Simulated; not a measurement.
# Al3Cu: a test of stability by relaxation and further scans, part 2 of 4

This session takes Al3Cu and sets out to disturb the structure and relax it again and break the symmetry and see whether a relaxation comes back.

DFT LDA, scalar-relativistic, plane waves, PAW.

## (7) Relaxing from there

File input.yaml:

```yaml
crystal:
  lattice:
    - [2.8771431161, 0.0568799371, 0.2819273146]
    - [0.0568799371, 2.658851866, -0.1285321311]
    - [0.7705177277, -0.3512830451, 7.4604796564]
  atoms:
    - { symbol: Al, position: [-0.0052091174, 0.0037271983, 0.4999118989] }
    - { symbol: Al, position: [0.5017159759, 0.4988668794, 0.2191107144] }
    - { symbol: Al, position: [0.5037360173, 0.4938241022, 0.7811477427] }
    - { symbol: Cu, position: [-0.0002428757, 0.0035818201, -0.000170356] }
basis:
  ecutwfc: 420
kpoints:
  mp_grid: { grid: [12, 12, 6] }
hamiltonian:
  xc: lda
scf:
  occupations: { method: gaussian, width: 0.15 }
output:
  forces: true
  stress: true
  eigenvalues: true
relax:
  adjacent_minimum: "off"
  f_tol: 0.01
  max_steps: 80
  cell: { stress_tol: 0.1 }
```

Run with:

```
$ dft run input.yaml --threads 2 --pin off --max-ram 5120MiB --backend cpu --events-out ev --progress --plain --runs-dir out
```

Output:

```text
Warning: RAYON_NUM_THREADS=2 ignored (pool sized by the plan → 2); use --threads N
Engine: dft, aarch64-unknown-linux-gnu
Pseudopotentials: kind: paw
Pseudopotential: Al, paw, valence charge 3, recommended cutoff 420 eV (normal), Al.paw
Pseudopotential: Cu, paw, valence charge 19, recommended cutoff 420 eV (normal), Cu.paw
Functional definition: SPW92
  exchange = slater_x
  correlation = pw_c
Crystal: 4 atoms, lattice volume = 56.329 Å³
Basis set: ecut = 420 eV, 1113 PW (Γ)
Bands: 18, of which v1, the nominal top of the filled ones, is band 14 counted from 1 (13 counted from 0)
Symmetry: 1 space group operations
Space group: P1 (ITA 1), of the structure as read, at distance tolerance 3.8e-5 Å
k-points: 436 of 864 (time reversal used)
Non-local potential: Al, projectors of the file, l = 0: 2, l = 1: 2, l = 2: 1
Non-local potential: Cu, projectors of the file, l = 0: 3, l = 1: 2, l = 2: 3, l = 3: 1
PAW form: soft (Blöchl's): semilocal exchange-correlation on the pseudo side does not see the compensation charge
PAW frozen core: Al, regenerated for the run's functional, and the local potential with it (the file was generated under x = pbe(κ = 0.804, μ = 0.2195149727645171), c = pbe(β = 0.06672455060314922))
PAW frozen core: Cu, regenerated for the run's functional, and the local potential with it (the file was generated under x = pbe(κ = 0.804, μ = 0.2195149727645171), c = pbe(β = 0.06672455060314922))
PAW one-centre angular grid: Al, 110 points (default); XC on 64 Gauss nodes
PAW one-centre angular grid: Cu, 590 points (default); XC on 64 Gauss nodes
Initial density: superposition of atomic densities (neutral atoms: chi_scale 0, normalization atom), corrected by the library's trained network
Initial wavefunctions: pseudopotential atomic-orbital guess
Functional: x = slater, c = lda
SCF iter   1: F=—  HF=-8094.179078 eV  |F-HF|=—  |Δ(HF+E_count)|=         —  Δρ=8.60e-3  dr2=2.93e-2  ethr=1.77e-3  ⟨swp⟩=5.9  Hψ=42092  notcnv=0
preconditioner: auto → Kerker (q_TF=auto, 2.428 Å⁻¹)  [metal: Δε(μ)=0.007 eV  Ē_g=7.541 eV  σ=0.150 eV  W_gap=0.03  n_scr=10 (ndim 8)  ℏωp=22.1 eV  f_vac=0.000  D(μ)=1.23/eV (n_scr^D=4)]
SCF iter   2: F=—  HF=-8094.176466 eV  |F-HF|=—  |Δ(HF+E_count)|=   2.61e-3  Δρ=6.88e-3  dr2=4.06e-2  ethr=1.05e-4  ⟨swp⟩=2.4  Hψ=17073  notcnv=0  defer=4
SCF iter   3: F=—  HF=-8094.171586 eV  |F-HF|=—  |Δ(HF+E_count)|=   4.88e-3  Δρ=3.04e-3  dr2=7.51e-3  ethr=1.05e-4  ⟨swp⟩=2.1  Hψ=10796  notcnv=0  defer=4
SCF iter   4: F=—  HF=-8094.169777 eV  |F-HF|=—  |Δ(HF+E_count)|=   1.81e-3  Δρ=4.53e-4  dr2=1.65e-4  ethr=2.68e-5  ⟨swp⟩=2.7  Hψ=11465  notcnv=0  defer=4
SCF iter   5: F=—  HF=-8094.169749 eV  |F-HF|=—  |Δ(HF+E_count)|=   2.80e-5  Δρ=3.58e-4  dr2=5.30e-5  ethr=5.89e-7  ⟨swp⟩=1.9  Hψ=8523  notcnv=0  defer=4
SCF iter   6: F=—  HF=-8094.169751 eV  |F-HF|=—  |Δ(HF+E_count)|=   2.54e-6  Δρ=6.37e-5  dr2=1.48e-6  ethr=1.89e-7  ⟨swp⟩=2.1  Hψ=10715  notcnv=0  defer=4
SCF iter   7: F=-8094.169751 eV  HF=-8094.169751 eV  |F-HF|=7.16e-8  |Δ(HF+E_count)|=   1.54e-7  Δρ=1.08e-5  dr2=6.69e-8  ethr=3.57e-10  ⟨swp⟩=3.8  Hψ=32170  notcnv=0
SCF 1 converged in 7 iterations: F = -8094.169751 eV  dr2 = 6.69e-8
relax step   1: F+E_penalty+E_count = -8094.16975139 eV  Δ(F+E_penalty+E_count) = +0.000e0 eV  max|allowed force component| = 5.934e-1 eV/Å  Δτ_max = 0.0000 Å  P = +8.345 GPa  Ω = 56.329 Å³  (7 SCF iters, dr2 threshold 1.00e-7 eV, accepted)
Crystal: 4 atoms, lattice volume = 57.492 Å³
Basis set: ecut = 420 eV, 1131 PW (Γ)
Initial density: handed on by an earlier stage of this run
Initial wavefunctions: those handed on with the density
iter 1 solved again at ethr=2.31e-4 eV; its pass at ethr=3.10e-3 eV (dr2=6.48e-2 eV) is discarded
SCF iter   1: F=—  HF=-8094.463595 eV  |F-HF|=—  |Δ(HF+E_count)|=         —  Δρ=8.85e-3  dr2=6.53e-2  ethr=2.31e-4  ⟨swp⟩=2.0  Hψ=47413  notcnv=0
preconditioner: auto → Kerker (q_TF=auto, 2.420 Å⁻¹)  [metal: Δε(μ)=0.012 eV  Ē_g=7.517 eV  σ=0.150 eV  W_gap=0.05  n_scr=12 (ndim 8)  ℏωp=21.9 eV  f_vac=0.000  D(μ)=1.25/eV (n_scr^D=4)]
SCF iter   2: F=—  HF=-8094.458370 eV  |F-HF|=—  |Δ(HF+E_count)|=   5.22e-3  Δρ=7.90e-3  dr2=2.18e-2  ethr=2.31e-4  ⟨swp⟩=2.0  Hψ=12528  notcnv=0
SCF iter   3: F=—  HF=-8094.453849 eV  |F-HF|=—  |Δ(HF+E_count)|=   4.52e-3  Δρ=4.00e-3  dr2=1.52e-2  ethr=7.79e-5  ⟨swp⟩=2.1  Hψ=14364  notcnv=0
SCF iter   4: F=—  HF=-8094.451551 eV  |F-HF|=—  |Δ(HF+E_count)|=   2.30e-3  Δρ=1.45e-3  dr2=2.57e-3  ethr=5.44e-5  ⟨swp⟩=1.0  Hψ=9067  notcnv=0
SCF iter   5: F=—  HF=-8094.451095 eV  |F-HF|=—  |Δ(HF+E_count)|=   4.56e-4  Δρ=2.92e-4  dr2=8.78e-5  ethr=9.18e-6  ⟨swp⟩=1.8  Hψ=8862  notcnv=0
SCF iter   6: F=—  HF=-8094.451079 eV  |F-HF|=—  |Δ(HF+E_count)|=   1.61e-5  Δρ=4.70e-5  dr2=3.45e-6  ethr=3.14e-7  ⟨swp⟩=2.3  Hψ=12003  notcnv=0
SCF iter   7: F=—  HF=-8094.451079 eV  |F-HF|=—  |Δ(HF+E_count)|=   1.90e-7  Δρ=4.08e-5  dr2=9.36e-7  ethr=1.23e-8  ⟨swp⟩=2.2  Hψ=11965  notcnv=0
SCF iter   8: F=-8094.451079 eV  HF=-8094.451079 eV  |F-HF|=1.61e-9  |Δ(HF+E_count)|=   1.44e-7  Δρ=2.96e-6  dr2=4.22e-9  ethr=1.43e-9  ⟨swp⟩=6.2  Hψ=39200  notcnv=0
SCF 2 converged in 8 iterations: F = -8094.451079 eV  dr2 = 4.22e-9
relax step   2: F+E_penalty+E_count = -8094.45107906 eV  Δ(F+E_penalty+E_count) = -2.813e-1 eV  max|allowed force component| = 4.317e-1 eV/Å  Δτ_max = 0.0214 Å  P = +3.211 GPa  Ω = 57.492 Å³  energy of the carried Pulay correction = -5.283e-4 eV  (8 SCF iters, dr2 threshold 4.00e-7 eV, accepted)
Crystal: 4 atoms, lattice volume = 56.777 Å³
Basis set: ecut = 420 eV, 1117 PW (Γ)
iter 1 solved again at ethr=1.82e-4 eV; its pass at ethr=3.10e-3 eV (dr2=5.11e-2 eV) is discarded
SCF iter   1: F=—  HF=-8094.678286 eV  |F-HF|=—  |Δ(HF+E_count)|=         —  Δρ=8.62e-3  dr2=5.13e-2  ethr=1.82e-4  ⟨swp⟩=2.0  Hψ=56086  notcnv=0
preconditioner: auto → Kerker (q_TF=auto, 2.425 Å⁻¹)  [metal: Δε(μ)=0.004 eV  Ē_g=7.423 eV  σ=0.150 eV  W_gap=0.02  n_scr=12 (ndim 8)  ℏωp=22.0 eV  f_vac=0.000  D(μ)=1.27/eV (n_scr^D=4)]
SCF iter   2: F=—  HF=-8094.673011 eV  |F-HF|=—  |Δ(HF+E_count)|=   5.27e-3  Δρ=7.06e-3  dr2=1.81e-2  ethr=1.82e-4  ⟨swp⟩=2.1  Hψ=11718  notcnv=0
SCF iter   3: F=—  HF=-8094.670450 eV  |F-HF|=—  |Δ(HF+E_count)|=   2.56e-3  Δρ=5.22e-3  dr2=1.78e-2  ethr=6.47e-5  ⟨swp⟩=2.9  Hψ=16606  notcnv=0
SCF iter   4: F=—  HF=-8094.667193 eV  |F-HF|=—  |Δ(HF+E_count)|=   3.26e-3  Δρ=8.48e-4  dr2=2.85e-4  ethr=6.36e-5  ⟨swp⟩=1.5  Hψ=12403  notcnv=0
SCF iter   5: F=—  HF=-8094.667154 eV  |F-HF|=—  |Δ(HF+E_count)|=   3.82e-5  Δρ=3.27e-4  dr2=4.12e-5  ethr=1.02e-6  ⟨swp⟩=2.1  Hψ=12478  notcnv=0
SCF iter   6: F=—  HF=-8094.667147 eV  |F-HF|=—  |Δ(HF+E_count)|=   7.87e-6  Δρ=2.73e-5  dr2=6.69e-7  ethr=1.47e-7  ⟨swp⟩=2.3  Hψ=11345  notcnv=0
SCF iter   7: F=—  HF=-8094.667147 eV  |F-HF|=—  |Δ(HF+E_count)|=   5.78e-7  Δρ=5.04e-5  dr2=1.33e-6  ethr=1.43e-9  ⟨swp⟩=7.4  Hψ=48185  notcnv=0
SCF iter   8: F=-8094.667147 eV  HF=-8094.667147 eV  |F-HF|=9.79e-10  |Δ(HF+E_count)|=   1.22e-7  Δρ=4.53e-6  dr2=1.34e-8  ethr=1.43e-9  ⟨swp⟩=3.5  Hψ=33530  notcnv=0
SCF 3 converged in 8 iterations: F = -8094.667147 eV  dr2 = 1.34e-8
relax step   3: F+E_penalty+E_count = -8094.66714700 eV  Δ(F+E_penalty+E_count) = -2.161e-1 eV  max|allowed force component| = 1.150e-1 eV/Å  Δτ_max = 0.0320 Å  P = +1.741 GPa  Ω = 56.777 Å³  energy of the carried Pulay correction = -2.050e-4 eV  (8 SCF iters, dr2 threshold 4.00e-7 eV, accepted)
[... from here on, the SCF cycles and remarks between the steps are left out ...]
relax step   4: F+E_penalty+E_count = -8094.73261368 eV  Δ(F+E_penalty+E_count) = -6.547e-2 eV  max|allowed force component| = 5.202e-2 eV/Å  Δτ_max = 0.0657 Å  P = +0.915 GPa  Ω = 56.557 Å³  energy of the carried Pulay correction = -1.045e-4 eV  (7 SCF iters, dr2 threshold 4.00e-7 eV, accepted)
relax step   5: F+E_penalty+E_count = -8094.74075321 eV  Δ(F+E_penalty+E_count) = -8.140e-3 eV  max|allowed force component| = 4.230e-2 eV/Å  Δτ_max = 0.0181 Å  P = +0.404 GPa  Ω = 56.891 Å³  energy of the carried Pulay correction = -2.568e-4 eV  (6 SCF iters, dr2 threshold 4.00e-7 eV, accepted)
relax step   6: F+E_penalty+E_count = -8094.74220694 eV  Δ(F+E_penalty+E_count) = -1.454e-3 eV  max|allowed force component| = 7.581e-3 eV/Å  Δτ_max = 0.0067 Å  P = -0.115 GPa  Ω = 57.102 Å³  energy of the carried Pulay correction = -3.526e-4 eV  (6 SCF iters, dr2 threshold 4.00e-7 eV, accepted)
relax step   7: F+E_penalty+E_count = -8094.74231649 eV  Δ(F+E_penalty+E_count) = -1.096e-4 eV  max|allowed force component| = 8.939e-4 eV/Å  Δτ_max = 0.0034 Å  P = +0.013 GPa  Ω = 57.047 Å³  energy of the carried Pulay correction = -3.274e-4 eV  (5 SCF iters, dr2 threshold 2.14e-7 eV, accepted)
relax step   8: F+E_penalty+E_count = -8094.75179595 eV  Δ(F+E_penalty+E_count) = -9.479e-3 eV  max|allowed force component| = 6.333e-3 eV/Å  Δτ_max = 0.0000 Å  P = +0.264 GPa  Ω = 57.047 Å³  stress off target by 7.37e-1 GPa  SCF on the basis re-selected at this cell (its energy is not comparable with the rows above)  (7 SCF iters)
relax step   9: F+E_penalty+E_count = -8094.75232410 eV  Δ(F+E_penalty+E_count) = -5.282e-4 eV  max|allowed force component| = 1.780e-3 eV/Å  Δτ_max = 0.0051 Å  P = -0.029 GPa  Ω = 57.209 Å³  energy of the carried Pulay correction = -7.584e-5 eV  (6 SCF iters, dr2 threshold 4.00e-7 eV, accepted)
relax step  10: F+E_penalty+E_count = -8094.75235358 eV  Δ(F+E_penalty+E_count) = -2.948e-5 eV  max|allowed force component| = 8.969e-4 eV/Å  Δτ_max = 0.0004 Å  P = -0.001 GPa  Ω = 57.197 Å³  energy of the carried Pulay correction = -7.142e-5 eV  (5 SCF iters, dr2 threshold 3.03e-8 eV, accepted)
iter 1 solved again at ethr=5.28e-8 eV; its pass at ethr=3.10e-3 eV (dr2=1.48e-5 eV) is discarded
SCF iter   1: F=—  HF=-8094.752431 eV  |F-HF|=—  |Δ(HF+E_count)|=         —  Δρ=1.17e-4  dr2=1.64e-7  ethr=5.28e-8  ⟨swp⟩=3.0  Hψ=62627  notcnv=0
SCF iter   2: F=—  HF=-8094.752436 eV  |F-HF|=—  |Δ(HF+E_count)|=   4.56e-6  Δρ=5.97e-5  dr2=6.10e-8  ethr=5.84e-10  ⟨swp⟩=1.4  Hψ=8852  notcnv=0
SCF iter   3: F=—  HF=-8094.752437 eV  |F-HF|=—  |Δ(HF+E_count)|=   1.17e-6  Δρ=2.07e-5  dr2=1.12e-7  ethr=2.18e-10  ⟨swp⟩=2.0  Hψ=13275  notcnv=0  recentre
SCF iter   4: F=-8094.752437 eV  HF=-8094.752437 eV  |F-HF|=2.55e-11  |Δ(HF+E_count)|=   2.37e-8  Δρ=4.64e-7  dr2=4.56e-11  ethr=1.00e-12  ⟨swp⟩=3.8  Hψ=35843  notcnv=0
SCF 11 converged in 4 iterations: F = -8094.752437 eV  dr2 = 4.56e-11
relax step  11: F+E_penalty+E_count = -8094.75243693 eV  Δ(F+E_penalty+E_count) = -8.334e-5 eV  max|allowed force component| = 9.064e-4 eV/Å  Δτ_max = 0.0000 Å  P = -0.001 GPa  Ω = 57.197 Å³  stress off target by 1.12e-2 GPa  SCF on the basis re-selected at this cell (its energy is not comparable with the rows above)  (4 SCF iters)
basis re-selected at this cell: Δ(F+E_penalty+E_count) = -8.334e-5 eV, ΔP = +0.000 GPa vs the last step (what re-selecting the basis moved, of the pressure what is left beyond the Pulay correction that the steps carried, after the strain that the cell walked since its last selection, with what the two solves' SCF thresholds leave and, on support functions, any second-order correction that the steps lacked; it is no measure of the basis error at this ecutwfc). This SCF's stress stands 1.12e-2 GPa from its target on what of the cell is left free (relax.cell.stress_tol is 1.00e-1 GPa) and its largest allowed force component is 9.06e-4 eV/Å (relax.f_tol is 1.00e-2 eV/Å): within both
SCF converged after 4 iterations
Free energy (F): -8094.752437 eV
Harris-Foulkes:  -8094.752437 eV  (|F-HF|=2.55e-11)
Internal energy: -8094.737774 eV  (E = F + TS)
E sigma→0 (E₀):  -8094.745105 eV
Entropy (-TS):   -0.014663 eV (-3.666 meV/atom)
Fermi energy:    10.376802 eV
--- Per-component energies (eV) ---
  E_band       = -447.585618
  E_kinetic    = 372.888710
  E_local      = -7532.059232  (includes V_loc(G=0)·N_el)
  E_nonlocal   = 423.733541
  E_hartree    = 3476.736902
  E_xc         = -209.577090
  E_vxc        = -206.647933  (∫ρ·V_xc dr)
  E_paw        = -2920.378255  (= ΣΔE_a)
  E_vpaw       = -458.975437  (= ΣTr[D̂ρ^β])
  E_aug_tail   = 0.000216  (compensation charges beyond the density's cutoff)
  E_ewald      = -1706.699375
  E_core_change = 0.616810  (= ΣΔE_core)
  E_smearing   = -0.014663  (= −TS)
  E_closure    = -0.000000  (closes the sum)
  Σ components = -8094.752437   (vs F -8094.752437, Δ=0.00e0)
--- Forces (eV/Å), atoms counted from 1 ---
  atom   1  Al    -0.00007841     0.00000072    -0.00004945
  atom   2  Al     0.00002014    -0.00007903     0.00090639
  atom   3  Al     0.00009581     0.00009894    -0.00086406
  atom   4  Cu    -0.00003741    -0.00002057     0.00000716
  max |Σ_I F_I| component: 1.25e-7 eV/Å
--- Stress (GPa, compression-positive) ---
        0.004831      -0.005983      -0.003481
       -0.005983       0.000892       0.003896
       -0.003481       0.003896      -0.009738
  P = ⅓ Tr σ = -0.0013 GPa (-0.013 kbar)
--- Band table (eV; the first three rows and the last of 436) ---
  k-point 0: bands = ["-102.5653", "-60.4187", "-60.3377", "-60.3362", "-1.0000", "1.4942", "1.7182", "5.6606", "5.7802", "6.5639", "6.6101", "6.9984", "8.6087", "10.9414", "16.7624", "16.7788", "17.3216", "18.3095"]
  k-point 1: bands = ["-102.5653", "-60.4187", "-60.3377", "-60.3362", "-0.9264", "0.8173", "2.5147", "5.6596", "5.7112", "6.5639", "6.6100", "6.9984", "7.9429", "11.7963", "16.7755", "16.8327", "17.3913", "18.2891"]
  k-point 2: bands = ["-102.5653", "-60.4187", "-60.3377", "-60.3362", "-0.7061", "0.1722", "3.5013", "5.3770", "5.6618", "6.5638", "6.6100", "6.9984", "7.0710", "13.3452", "16.7687", "17.0430", "17.4531", "17.5995"]
  k-point 435: bands = ["-102.5623", "-60.4149", "-60.3595", "-60.3565", "4.7621", "5.4945", "5.5102", "6.3707", "7.4065", "8.4190", "8.4855", "8.7411", "8.7712", "9.8423", "9.9003", "10.9812", "12.0326", "13.6741"]
--- Relaxed structure (9 steps of the walk, 9 accepted, 2 SCFs on fresh bases) ---
  F+E_penalty+E_count = -8094.75243693 eV   max|allowed force component| = 9.064e-4 eV/Å   (the final SCF, on the basis selected at the relaxed cell)
  cell:  # Å, volume = 57.1974 Å³
    - [2.7802437982258517, -0.00032924063419196084, -0.0016424284645177312]
    - [0.0005769594034771754, 2.740579782727124, -0.00024192516869039893]
    - [0.004770914622231115, 0.00018994440528535828, 7.50672946032539]
  atoms:
    - { symbol: Al, position: [2.2054574432551848e-5, -1.5818100957774303e-6, 0.5000009741438813] }
    - { symbol: Al, position: [0.4999873590595354, 0.5000263921704028, 0.21976796997297446] }
    - { symbol: Al, position: [0.4999979070592314, 0.49997315196430847, 0.7802314139401533] }
    - { symbol: Cu, position: [-7.320593199412321e-6, 2.037675384486211e-6, -3.580570095872543e-7] }
```

Run time: 4.2 min. Hardware: 2 threads of Arm Neoverse V2, shared host; peak memory 0.73 GiB.

Step by step:

| step | E - E(step 1) (eV/cell) | largest force component (eV/Å) | pressure (GPa) | volume (Å³) |
| --- | --- | --- | --- | --- |
| 1 | 0.0000 | 0.5934 | 8.34 | 56.33 |
| 2 | -0.2813 | 0.4317 | 3.21 | 57.49 |
| 3 | -0.4974 | 0.1150 | 1.74 | 56.78 |
| 4 | -0.5629 | 0.0520 | 0.92 | 56.56 |
| 5 | -0.5710 | 0.0423 | 0.40 | 56.89 |
| 6 | -0.5725 | 0.0076 | -0.12 | 57.10 |
| 7 | -0.5726 | 0.0009 | 0.01 | 57.05 |
| 8 | -0.5820 | 0.0063 | 0.26 | 57.05 |
| 9 | -0.5826 | 0.0018 | -0.03 | 57.21 |
| 10 | -0.5826 | 0.0009 | 0.00 | 57.20 |
| 11 | -0.5827 | 0.0009 | 0.00 | 57.20 |

Step 1 is the start. Steps 8, 11 each repeat the geometry before them on a plane-wave basis chosen anew, so the energy can jump there without any move.

|  | before | after | change |
| --- | --- | --- | --- |
| a (Å) | 2.891 | 2.780 | -3.8 % |
| b (Å) | 2.663 | 2.741 | +2.9 % |
| c (Å) | 7.508 | 7.507 | 0.0 % |
| α (°) | 95.31 | 90.00 | -5.6 % |
| β (°) | 78.58 | 90.00 | +14.5 % |
| γ (°) | 87.93 | 89.99 | +2.4 % |
| volume (Å³/atom) | 14.08 | 14.30 | +1.5 % |
| shortest distance (Å) | 2.246 | 2.556 | +13.8 % |
| space group (0.01 Å) | P1 | Pmmm | changed |

(Part 2 of 4 ends here.)
